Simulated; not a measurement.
# BaErB4: one candidate of a structure search

Aim: relax a trial structure of BaErB4 and see where it ends.

Program: an electronic-structure code. Level of theory: DFT PBE, scalar-relativistic, plane waves, PAW; 4f electrons in the core of a trivalent norm-conserving potential. These are calculated values, not measurements.

1 further run of the same task is left out (it didn't finish).

### Step 1. Starting point

Symmetry: F-43m, No. 216, cubic system. Conventional cell: a = 7.260 Å, b = 7.260 Å, c = 7.260 Å, α = 90.00°, β = 90.00°, γ = 90.00°. Ba (site symmetry -43m) has 12 B at 3.01 Å and 4 Er at 3.14 Å in its first shell of neighbours. Around Er (site symmetry -43m) lie 12 B at 3.01 Å and 4 Ba at 3.14 Å. Around B (site symmetry 3m) lie 6 B at 2.56 to 2.57 Å and 3 Er at 3.01 Å and 3 Ba at 3.01 Å.

As a file:

```
Ba Er B
1.0
     0.00000    3.62992    3.62992
     3.62992    0.00000    3.62992
     3.62992    3.62992    0.00000
Ba Er B
1 1 4
Direct
  0.00000 0.00000 0.00000
  0.25000 0.25000 0.25000
  0.12534 0.62489 0.62489
  0.62489 0.62489 0.12534
  0.62489 0.62489 0.62489
  0.62489 0.12534 0.62489
```

A structure generator made this guess: species swapped into a database cell of HoZrCo4 (F-43m, No. 216), with Ba on the Ho sites, Er on the Zr sites and B on the Co sites. The dimensions are guesses.

### Step 2. Probe: one point on a coarse mesh

File input.yaml:

```yaml
crystal:
  lattice:
    - [0.0, 3.62992126, 3.62992126]
    - [3.62992126, 0.0, 3.62992126]
    - [3.62992126, 3.62992126, 0.0]
  atoms:
    - { symbol: Ba, position: [0.0, 0.0, 0.0] }
    - { symbol: Er, position: [0.25, 0.25, 0.25] }
    - { symbol: B, position: [0.12533939, 0.62488687, 0.62488687] }
    - { symbol: B, position: [0.62488687, 0.62488687, 0.12533939] }
    - { symbol: B, position: [0.62488687, 0.62488687, 0.62488687] }
    - { symbol: B, position: [0.62488687, 0.12533939, 0.62488687] }
basis:
  ecutwfc: 770
kpoints:
  mp_grid: { grid: [4, 4, 4] }
hamiltonian:
  xc: pbe
  pseudopotentials:
    kind: paw
    paw: { Er: "pseudopotentials/pbe/nc/lanthanide_3plus/Er.nc.paw" }
scf:
  occupations: { method: gaussian, width: 0.1 }
  lower_state_search: "off"
output:
  forces: true
  stress: true
  eigenvalues: true
```

Run with:

```bash
> dft run input.yaml --threads 1 --pin off --max-ram 2560MiB --backend cpu --events-out ev --progress --plain --runs-dir out
```

The log of the run, cut to the lines that bear on the results:

```text
[...]
SCF converged after 7 iterations
Free energy (F): -7794.597721 eV
[...]
E sigma→0 (E₀):  -7794.586883 eV
Entropy (-TS):   -0.021675 eV (-3.612 meV/atom)
Fermi energy:    10.151489 eV
[...]
--- Forces (eV/Å), atoms counted from 1 ---
  atom   1  Ba    -0.00000000     0.00000000     0.00000000
  atom   2  Er     0.00000000    -0.00000000     0.00000000
  atom   3  B     -0.07872432     0.07872432     0.07872432
  atom   4  B      0.07872432     0.07872432    -0.07872432
  atom   5  B     -0.07872432    -0.07872432    -0.07872432
  atom   6  B      0.07872432    -0.07872432     0.07872432
[...]
--- Stress (GPa, compression-positive) ---
      -12.651927       0.000000      -0.000000
        0.000000     -12.651927       0.000000
       -0.000000       0.000000     -12.651927
  P = ⅓ Tr σ = -12.6519 GPa (-126.519 kbar)
--- Band table (eV; the first three rows and the last of 8) ---
  k-point 0: bands = ["-41.1744", "-16.8503", "-15.0181", "-15.0181", "-15.0181", "-2.4705", "-2.4705", "-2.4705", "0.5555", "6.2740", "6.3811", "6.3811", "6.3811", "7.3500", "7.3500", "7.8424", "7.8424", "7.8424", "13.3445", "13.7203", "13.7203", "13.7203", "15.0561"]
[...]
```

Wall time 5.2 s (1 thread of AMD EPYC (Zen 3), shared host); peak memory 0.4 GiB.

The probe gives pressure -12.7 GPa, largest force 0.14 eV/Å, gap on this mesh none (metal). A guess like this is first relaxed loosely on the coarse mesh.

### Step 3. A loose first relaxation

input.yaml, as its differences from that of step 2:

```diff
@@ -28 +28,6 @@
   eigenvalues: true
+relax:
+  adjacent_minimum: "off"
+  f_tol: 0.04
+  max_steps: 70
+  cell: { stress_tol: 0.4 }
```

Run with:

```bash
> dft run input.yaml --threads 1 --pin off --max-ram 2560MiB --backend cpu --events-out ev --progress --plain --runs-dir out
```

The log of the run:

```text
Warning: RAYON_NUM_THREADS=1 ignored (pool sized by the plan → 1); use --threads N
Er: read from a norm-conserving record beside PAW files; such a site has no one-centre terms, and under a hybrid no exact exchange with its core (scaled_semilocal), whatever hamiltonian.pseudopotentials.frozen_core_exchange says
Engine: dft, x86_64-unknown-linux-gnu
Pseudopotentials: kind: paw
Pseudopotential: Ba, paw, valence charge 10, recommended cutoff 420 eV (normal), Ba.paw
Pseudopotential: Er, nc, valence charge 11, recommended cutoff 761.918815 eV (normal), <dir>
Pseudopotential: B, paw, valence charge 3, recommended cutoff 420 eV (normal), B.paw
Functional definition: PBE
  parameter kappa = 0.804
  parameter beta = 0.06672455060314922
  exchange = pbe_x(kappa = kappa, mu = beta*pi^2/3)
  correlation = pbe_c(beta = beta)
Crystal: 6 atoms, lattice volume = 95.658 Å³
Basis set: ecut = 770 eV, 4645 PW (Γ), exchange–correlation on 96×96×96 points (8 copies of the dense FFT grid, shifted against one another)
Bands: 23, of which v1, the nominal top of the filled ones, is band 17 counted from 1 (16 counted from 0)
Symmetry: 24 space group operations
Space group: F-43m (ITA 216), of the structure as read, at distance tolerance 4.6e-5 Å
k-points: 8 of 64 (time reversal used)
Non-local potential: Ba, projectors of the file, l = 0: 3, l = 1: 2, l = 2: 2, l = 3: 2
Non-local potential: Er, projectors of the file, l = 0: 2, l = 1: 2, l = 2: 2, l = 3: 1
Non-local potential: B, projectors of the file, l = 0: 2, l = 1: 2, l = 2: 1
PAW form: soft (Blöchl's): semilocal exchange-correlation on the pseudo side does not see the compensation charge
PAW one-centre angular grid: Ba, 194 points (default); XC on 64 Gauss nodes
PAW one-centre angular grid: B, 110 points (default); XC on 64 Gauss nodes
Initial density: superposition of atomic densities (chi_scale 0.1, normalization cell, long waves kept (reshape's long-wave potential 0.00 eV rms))
Initial wavefunctions: pseudopotential atomic-orbital guess
Functional: x = pbe(κ = 0.804, μ = 0.2195149727645171), c = pbe(β = 0.06672455060314922)
SCF iter   1: F=—  HF=-7795.012410 eV  |F-HF|=—  |Δ(HF+E_count)|=         —  Δρ=2.85e-2  dr2=1.40e0  ethr=3.10e-3  ⟨swp⟩=6.1  Hψ=1016  notcnv=0  defer=1
preconditioner: auto → Kerker (q_TF=auto, 2.285 Å⁻¹)  [metal: Δε(μ)=0.029 eV  Ē_g=8.361 eV  σ=0.100 eV  W_gap=0.16  n_scr=14 (ndim 8)  ℏωp=18.2 eV  f_vac=0.000  D(μ)=5.08/eV (n_scr^D=58)]
SCF iter   2: F=—  HF=-7794.751890 eV  |F-HF|=—  |Δ(HF+E_count)|=   2.61e-1  Δρ=1.71e-2  dr2=5.18e-1  ethr=3.10e-3  ⟨swp⟩=3.0  Hψ=315  notcnv=0  defer=9
SCF iter   3: F=—  HF=-7794.598529 eV  |F-HF|=—  |Δ(HF+E_count)|=   1.53e-1  Δρ=2.17e-3  dr2=7.59e-3  ethr=1.57e-3  ⟨swp⟩=3.0  Hψ=316  notcnv=0  defer=9
SCF iter   4: F=—  HF=-7794.597767 eV  |F-HF|=—  |Δ(HF+E_count)|=   7.62e-4  Δρ=5.66e-4  dr2=2.03e-4  ethr=2.30e-5  ⟨swp⟩=2.0  Hψ=302  notcnv=0  defer=9
SCF iter   5: F=—  HF=-7794.597776 eV  |F-HF|=—  |Δ(HF+E_count)|=   8.37e-6  Δρ=9.34e-5  dr2=1.06e-5  ethr=6.15e-7  ⟨swp⟩=2.1  Hψ=309  notcnv=0  defer=9
SCF iter   6: F=—  HF=-7794.597721 eV  |F-HF|=—  |Δ(HF+E_count)|=   5.48e-5  Δρ=2.63e-5  dr2=6.79e-7  ethr=3.22e-8  ⟨swp⟩=2.9  Hψ=318  notcnv=0  defer=9
SCF iter   7: F=-7794.597721 eV  HF=-7794.597721 eV  |F-HF|=1.01e-8  |Δ(HF+E_count)|=   6.40e-8  Δρ=4.56e-6  dr2=2.62e-8  ethr=3.03e-10  ⟨swp⟩=12.2  Hψ=1247  notcnv=0
SCF 1 converged in 7 iterations: F = -7794.597721 eV  dr2 = 2.62e-8
relax step   1: F+E_penalty+E_count = -7794.59772074 eV  Δ(F+E_penalty+E_count) = +0.000e0 eV  max|allowed force component| = 7.872e-2 eV/Å  Δτ_max = 0.0000 Å  P = -12.652 GPa  Ω = 95.658 Å³  (7 SCF iters, dr2 threshold 1.00e-7 eV, accepted)
Crystal: 6 atoms, lattice volume = 82.339 Å³
Basis set: ecut = 770 eV, 4015 PW (Γ), exchange–correlation on 96×96×96 points (8 copies of the dense FFT grid, shifted against one another)
Initial density: handed on by an earlier stage of this run
Initial wavefunctions: those handed on with the density
iter 1 solved again at ethr=1.28e-4 eV; its pass at ethr=3.10e-3 eV (dr2=4.24e-2 eV) is discarded
SCF iter   1: F=—  HF=-7795.346774 eV  |F-HF|=—  |Δ(HF+E_count)|=         —  Δρ=6.12e-3  dr2=4.27e-2  ethr=1.28e-4  ⟨swp⟩=1.1  Hψ=1283  notcnv=0
preconditioner: auto → none  [insulator: Δε(μ)=0.355 eV  Ē_g=8.720 eV  σ=0.100 eV  W_gap=0.56  n_scr=14 (ndim 8)  ℏωp=19.6 eV  f_vac=0.000  D(μ)=5.04/eV (n_scr^D=58)  ε∞_Penn≈6.1]
SCF iter   2: F=—  HF=-7795.333794 eV  |F-HF|=—  |Δ(HF+E_count)|=   1.30e-2  Δρ=2.42e-3  dr2=4.84e-3  ethr=1.28e-4  ⟨swp⟩=3.1  Hψ=338  notcnv=0
SCF iter   3: F=—  HF=-7795.332487 eV  |F-HF|=—  |Δ(HF+E_count)|=   1.31e-3  Δρ=9.19e-4  dr2=7.15e-4  ethr=1.47e-5  ⟨swp⟩=3.0  Hψ=330  notcnv=0
SCF iter   4: F=—  HF=-7795.332308 eV  |F-HF|=—  |Δ(HF+E_count)|=   1.79e-4  Δρ=1.91e-4  dr2=1.44e-5  ethr=2.17e-6  ⟨swp⟩=2.2  Hψ=255  notcnv=0
SCF iter   5: F=—  HF=-7795.332269 eV  |F-HF|=—  |Δ(HF+E_count)|=   3.92e-5  Δρ=4.66e-5  dr2=9.51e-7  ethr=4.36e-8  ⟨swp⟩=2.5  Hψ=292  notcnv=0
SCF iter   6: F=-7795.332270 eV  HF=-7795.332270 eV  |F-HF|=2.08e-8  |Δ(HF+E_count)|=   3.78e-7  Δρ=7.92e-6  dr2=5.10e-8  ethr=1.82e-9  ⟨swp⟩=7.5  Hψ=960  notcnv=0
SCF 2 converged in 6 iterations: F = -7795.332270 eV  dr2 = 5.10e-8
relax step   2: F+E_penalty+E_count = -7795.33226959 eV  Δ(F+E_penalty+E_count) = -7.345e-1 eV  max|allowed force component| = 1.540e-1 eV/Å  Δτ_max = 0.0134 Å  P = -3.373 GPa  Ω = 82.339 Å³  energy of the carried Pulay correction = +1.891e-4 eV  (6 SCF iters, dr2 threshold 6.00e-7 eV, accepted)
Crystal: 6 atoms, lattice volume = 77.999 Å³
Basis set: ecut = 770 eV, 3767 PW (Γ), exchange–correlation on 96×96×96 points (8 copies of the dense FFT grid, shifted against one another)
iter 1 solved again at ethr=2.29e-5 eV; its pass at ethr=3.10e-3 eV (dr2=7.55e-3 eV) is discarded
SCF iter   1: F=—  HF=-7795.393866 eV  |F-HF|=—  |Δ(HF+E_count)|=         —  Δρ=2.65e-3  dr2=7.65e-3  ethr=2.29e-5  ⟨swp⟩=2.0  Hψ=1222  notcnv=0
preconditioner: auto → none  [insulator: Δε(μ)=0.578 eV  Ē_g=8.966 eV  σ=0.100 eV  W_gap=0.53  n_scr=14 (ndim 8)  ℏωp=20.2 eV  f_vac=0.000  D(μ)=4.74/eV (n_scr^D=58)  ε∞_Penn≈6.1]
SCF iter   2: F=—  HF=-7795.391289 eV  |F-HF|=—  |Δ(HF+E_count)|=   2.58e-3  Δρ=9.83e-4  dr2=5.96e-4  ethr=2.29e-5  ⟨swp⟩=2.0  Hψ=327  notcnv=0
SCF iter   3: F=—  HF=-7795.391081 eV  |F-HF|=—  |Δ(HF+E_count)|=   2.08e-4  Δρ=3.72e-4  dr2=8.47e-5  ethr=1.81e-6  ⟨swp⟩=2.8  Hψ=313  notcnv=0
SCF iter   4: F=—  HF=-7795.391063 eV  |F-HF|=—  |Δ(HF+E_count)|=   1.81e-5  Δρ=9.33e-5  dr2=5.96e-6  ethr=2.57e-7  ⟨swp⟩=2.1  Hψ=253  notcnv=0
iter 5 did not close the SCF: its close was put off for the readings that it lacked (scf_convergence_deferred on its scf_iter line)
SCF iter   5: F=-7795.391062 eV  HF=-7795.391062 eV  |F-HF|=1.01e-9  |Δ(HF+E_count)|=   5.46e-7  Δρ=2.32e-5  dr2=2.16e-7  ethr=1.81e-8  ⟨swp⟩=2.0  Hψ=261  notcnv=0
SCF iter   6: F=-7795.391062 eV  HF=-7795.391062 eV  |F-HF|=1.28e-8  |Δ(HF+E_count)|=   5.03e-8  Δρ=5.35e-6  dr2=2.50e-8  ethr=6.55e-10  ⟨swp⟩=3.4  Hψ=871  notcnv=0
SCF 3 converged in 6 iterations: F = -7795.391062 eV  dr2 = 2.50e-8
relax step   3: F+E_penalty+E_count = -7795.39106248 eV  Δ(F+E_penalty+E_count) = -5.879e-2 eV  max|allowed force component| = 2.624e-1 eV/Å  Δτ_max = 0.0265 Å  P = +1.963 GPa  Ω = 77.999 Å³  energy of the carried Pulay correction = +2.569e-4 eV  (6 SCF iters, dr2 threshold 6.00e-7 eV, accepted)
[... 12 lines left out ...]
relax step   4: F+E_penalty+E_count = -7796.10321142 eV  Δ(F+E_penalty+E_count) = -7.121e-1 eV  max|allowed force component| = 1.014e0 eV/Å  Δτ_max = 0.1925 Å  P = +9.459 GPa  Ω = 74.407 Å³  energy of the carried Pulay correction = +3.158e-4 eV  (6 SCF iters, dr2 threshold 6.00e-7 eV, accepted)
[... 10 lines left out ...]
relax step   5: F+E_penalty+E_count = -7797.09561037 eV  Δ(F+E_penalty+E_count) = -9.924e-1 eV  max|allowed force component| = 1.464e-2 eV/Å  Δτ_max = 0.1938 Å  P = +18.403 GPa  Ω = 74.816 Å³  energy of the carried Pulay correction = +3.089e-4 eV  (7 SCF iters, dr2 threshold 6.00e-7 eV, accepted)
[... 11 lines left out ...]
relax step   6: F+E_penalty+E_count = -7797.70187453 eV  Δ(F+E_penalty+E_count) = -6.063e-1 eV  max|allowed force component| = 7.939e-1 eV/Å  Δτ_max = 0.0813 Å  P = +4.172 GPa  Ω = 87.452 Å³  energy of the carried Pulay correction = +1.132e-4 eV  (6 SCF iters, dr2 threshold 6.00e-7 eV, accepted)
[... 11 lines left out ...]
relax step   7: F+E_penalty+E_count = -7797.25725922 eV  Δ(F+E_penalty+E_count) = +4.446e-1 eV  max|allowed force component| = 1.183e0 eV/Å  Δτ_max = 0.1106 Å  P = -8.310 GPa  Ω = 93.959 Å³  energy of the carried Pulay correction = +2.263e-5 eV  (7 SCF iters, dr2 threshold 6.00e-7 eV, rejected (line search))
[... 14 lines left out ...]
relax step   8: F+E_penalty+E_count = -7797.79587250 eV  Δ(F+E_penalty+E_count) = -9.400e-2 eV  max|allowed force component| = 3.714e-2 eV/Å  Δτ_max = 0.0286 Å  P = +0.407 GPa  Ω = 88.682 Å³  energy of the carried Pulay correction = +9.560e-5 eV  (9 SCF iters, accepted)
[... 8 lines left out ...]
relax step   9: F+E_penalty+E_count = -7797.79637348 eV  Δ(F+E_penalty+E_count) = -5.010e-4 eV  max|allowed force component| = 1.375e-3 eV/Å  Δτ_max = 0.0010 Å  P = +0.027 GPa  Ω = 88.970 Å³  energy of the carried Pulay correction = +9.151e-5 eV  (4 SCF iters, dr2 threshold 4.14e-7 eV, accepted)
Initial wavefunctions: pseudopotential atomic-orbital guess (no wavefunctions were taken with the density)
iter 1 solved again at ethr=2.48e-7 eV; its pass at ethr=3.10e-3 eV (dr2=8.19e-5 eV) is discarded
SCF iter   1: F=—  HF=-7797.796358 eV  |F-HF|=—  |Δ(HF+E_count)|=         —  Δρ=2.92e-5  dr2=3.14e-7  ethr=2.48e-7  ⟨swp⟩=3.0  Hψ=1569  notcnv=0
preconditioner: auto → none  [insulator: Δε(μ)=0.468 eV  Ē_g=8.957 eV  σ=0.100 eV  W_gap=0.92  n_scr=14 (ndim 8)  ℏωp=18.9 eV  f_vac=0.000  D(μ)=1.69/eV (n_scr^D=14)  ε∞_Penn≈5.4]
SCF iter   2: F=—  HF=-7797.796307 eV  |F-HF|=—  |Δ(HF+E_count)|=   5.13e-5  Δρ=1.39e-5  dr2=5.88e-8  ethr=9.53e-10  ⟨swp⟩=2.2  Hψ=267  notcnv=0
SCF iter   3: F=—  HF=-7797.796307 eV  |F-HF|=—  |Δ(HF+E_count)|=   3.16e-8  Δρ=1.71e-6  dr2=7.09e-9  ethr=1.78e-10  ⟨swp⟩=2.0  Hψ=272  notcnv=0
SCF iter   4: F=-7797.796307 eV  HF=-7797.796307 eV  |F-HF|=5.53e-10  |Δ(HF+E_count)|=   1.51e-9  Δρ=8.22e-7  dr2=8.48e-10  ethr=1.16e-11  ⟨swp⟩=6.9  Hψ=850  notcnv=0
SCF 10 converged in 4 iterations: F = -7797.796307 eV  dr2 = 8.48e-10
relax step  10: F+E_penalty+E_count = -7797.79630708 eV  Δ(F+E_penalty+E_count) = +6.640e-5 eV  max|allowed force component| = 1.439e-3 eV/Å  Δτ_max = 0.0000 Å  P = +0.025 GPa  Ω = 88.970 Å³  stress off target by 2.50e-2 GPa  SCF on the basis re-selected at this cell (its energy is not comparable with the rows above)  (4 SCF iters)
basis re-selected at this cell: Δ(F+E_penalty+E_count) = +6.640e-5 eV, ΔP = -0.002 GPa vs the last step (what re-selecting the basis moved, of the pressure what is left beyond the Pulay correction that the steps carried, after the strain that the cell walked since its last selection, with what the two solves' SCF thresholds leave and, on support functions, any second-order correction that the steps lacked; it is no measure of the basis error at this ecutwfc). This SCF's stress stands 2.50e-2 GPa from its target on what of the cell is left free (relax.cell.stress_tol is 4.00e-1 GPa) and its largest allowed force component is 1.44e-3 eV/Å (relax.f_tol is 4.00e-2 eV/Å): within both
SCF converged after 4 iterations
Free energy (F): -7797.796307 eV
Harris-Foulkes:  -7797.796307 eV  (|F-HF|=5.53e-10)
Internal energy: -7797.787841 eV  (E = F + TS)
E sigma→0 (E₀):  -7797.792074 eV
Entropy (-TS):   -0.008466 eV (-1.411 meV/atom)
Fermi energy:    10.729875 eV
--- Per-component energies (eV) ---
  E_band       = -102.194749
  E_kinetic    = 663.073161
  E_local      = -875.059523  (includes V_loc(G=0)·N_el)
  E_nonlocal   = 99.249613
  E_hartree    = 276.187718
  E_xc         = -609.432590
  E_vxc        = -495.267865  (∫ρ·V_xc dr)
  E_paw        = -5540.398495  (= ΣΔE_a)
  E_vpaw       = -46.565357  (= ΣTr[D̂ρ^β])
  E_aug_tail   = -0.000001  (compensation charges beyond the density's cutoff)
  E_ewald      = -1811.407724
  E_smearing   = -0.008466  (= −TS)
  E_closure    = -0.000000  (closes the sum)
  Σ components = -7797.796307   (vs F -7797.796307, Δ=0.00e0)
--- Forces (eV/Å), atoms counted from 1 ---
  atom   1  Ba    -0.00000000    -0.00000000    -0.00000000
  atom   2  Er    -0.00000000    -0.00000000    -0.00000000
  atom   3  B     -0.00143910     0.00143910     0.00143910
  atom   4  B      0.00143910     0.00143910    -0.00143910
  atom   5  B     -0.00143910    -0.00143910    -0.00143910
  atom   6  B      0.00143910    -0.00143910     0.00143910
  max |Σ_I F_I| component: 1.96e-16 eV/Å
--- Stress (GPa, compression-positive) ---
        0.024957       0.000000       0.000000
        0.000000       0.024957      -0.000000
        0.000000      -0.000000       0.024957
  P = ⅓ Tr σ = 0.0250 GPa (0.250 kbar)
--- Band table (eV; the first three rows and the last of 8) ---
  k-point 0: bands = ["-40.3374", "-16.2975", "-14.2435", "-14.2435", "-14.2435", "-2.2846", "-1.8927", "-1.8927", "-1.8927", "5.7452", "5.7452", "5.7452", "6.2358", "8.0853", "8.0853", "9.4199", "9.4199", "9.4199", "14.7113", "14.7113", "14.7113", "15.0243", "16.1565"]
  k-point 1: bands = ["-40.3372", "-16.3321", "-14.2472", "-14.2472", "-14.2001", "-2.7569", "-1.8665", "-1.8665", "-1.2971", "4.6328", "5.2843", "5.2843", "7.5701", "8.8320", "8.8320", "9.4884", "10.1021", "10.1021", "13.8923", "13.8923", "14.0066", "15.3713", "15.4439"]
  k-point 2: bands = ["-40.3370", "-16.3651", "-14.2509", "-14.2509", "-14.1589", "-2.9192", "-1.8408", "-1.8408", "-1.0656", "4.2008", "4.9860", "4.9860", "8.1992", "9.3775", "9.3775", "10.3627", "11.1494", "11.1494", "12.2858", "13.0338", "13.0338", "15.1295", "15.1295"]
  k-point 7: bands = ["-40.3368", "-16.3857", "-14.2705", "-14.2607", "-14.1080", "-2.3929", "-2.1264", "-2.0055", "-1.4890", "5.0415", "5.1680", "5.3965", "8.3025", "8.7145", "9.2008", "9.6914", "10.8640", "11.9254", "12.5779", "13.1102", "13.6702", "13.8184", "13.8773"]
--- Relaxed structure (9 steps of the walk, 8 accepted, 1 SCFs on fresh bases) ---
  F+E_penalty+E_count = -7797.79630708 eV   max|allowed force component| = 1.439e-3 eV/Å   (the final SCF, on the basis selected at the relaxed cell)
  cell:  # Å, volume = 88.9697 Å³
    - [-3.878985653201207e-33, 3.54326857172274, 3.54326857172274]
    - [3.54326857172274, 2.700541452335905e-35, 3.54326857172274]
    - [3.54326857172274, 3.54326857172274, 2.7785045639611225e-33]
  atoms:
    - { symbol: Ba, position: [1.592985404479335e-19, -1.9414509617092035e-19, -1.324169117473472e-18] }
    - { symbol: Er, position: [0.25, 0.25, 0.25] }
    - { symbol: B, position: [0.23936038252258818, 0.5868798724924706, 0.5868798724924706] }
    - { symbol: B, position: [0.5868798724924706, 0.5868798724924706, 0.23936038252258818] }
    - { symbol: B, position: [0.5868798724924706, 0.5868798724924706, 0.5868798724924706] }
    - { symbol: B, position: [0.5868798724924706, 0.23936038252258818, 0.5868798724924706] }
```

Wall time 62 s (1 thread of AMD EPYC (Zen 3), shared host); peak memory 0.43 GiB.

The steps of the relaxation:

```csv
step,energy from step 1 (eV/cell),largest force component (eV/Å),pressure (GPa),volume (Å³)
1,0.0000,0.0787,-12.65,95.66
2,-0.7345,0.1540,-3.37,82.34
3,-0.7933,0.2624,1.96,78.00
4,-1.5055,1.0143,9.46,74.41
5,-2.4979,0.0146,18.40,74.82
6,-3.1042,0.7939,4.17,87.45
7,-2.6595,1.1828,-8.31,93.96
8,-3.1982,0.0371,0.41,88.68
9,-3.1987,0.0014,0.03,88.97
10,-3.1986,0.0014,0.02,88.97
```

Step 1 is the start. Step 10 repeats the geometry before it on a plane-wave basis chosen anew for that cell, so its energy need not be comparable with the rows above. Step 7 was tried and not accepted.

Lengths and angles in the start's conventional setting:

|  | before | after | change |
| --- | --- | --- | --- |
| a (Å) | 7.260 | 7.087 | -2.4 % |
| b (Å) | 7.260 | 7.087 | -2.4 % |
| c (Å) | 7.260 | 7.087 | -2.4 % |
| volume (Å³/atom) | 15.94 | 14.83 | -7.0 % |
| shortest distance (Å) | 2.564 | 1.741 | -32.1 % |
| space group (0.01 Å) | F-43m | F-43m | same |

Forces and stress were held to the start's 24 operations: a distortion of lower symmetry was not tested.

(Continued in part 2 of 2.)
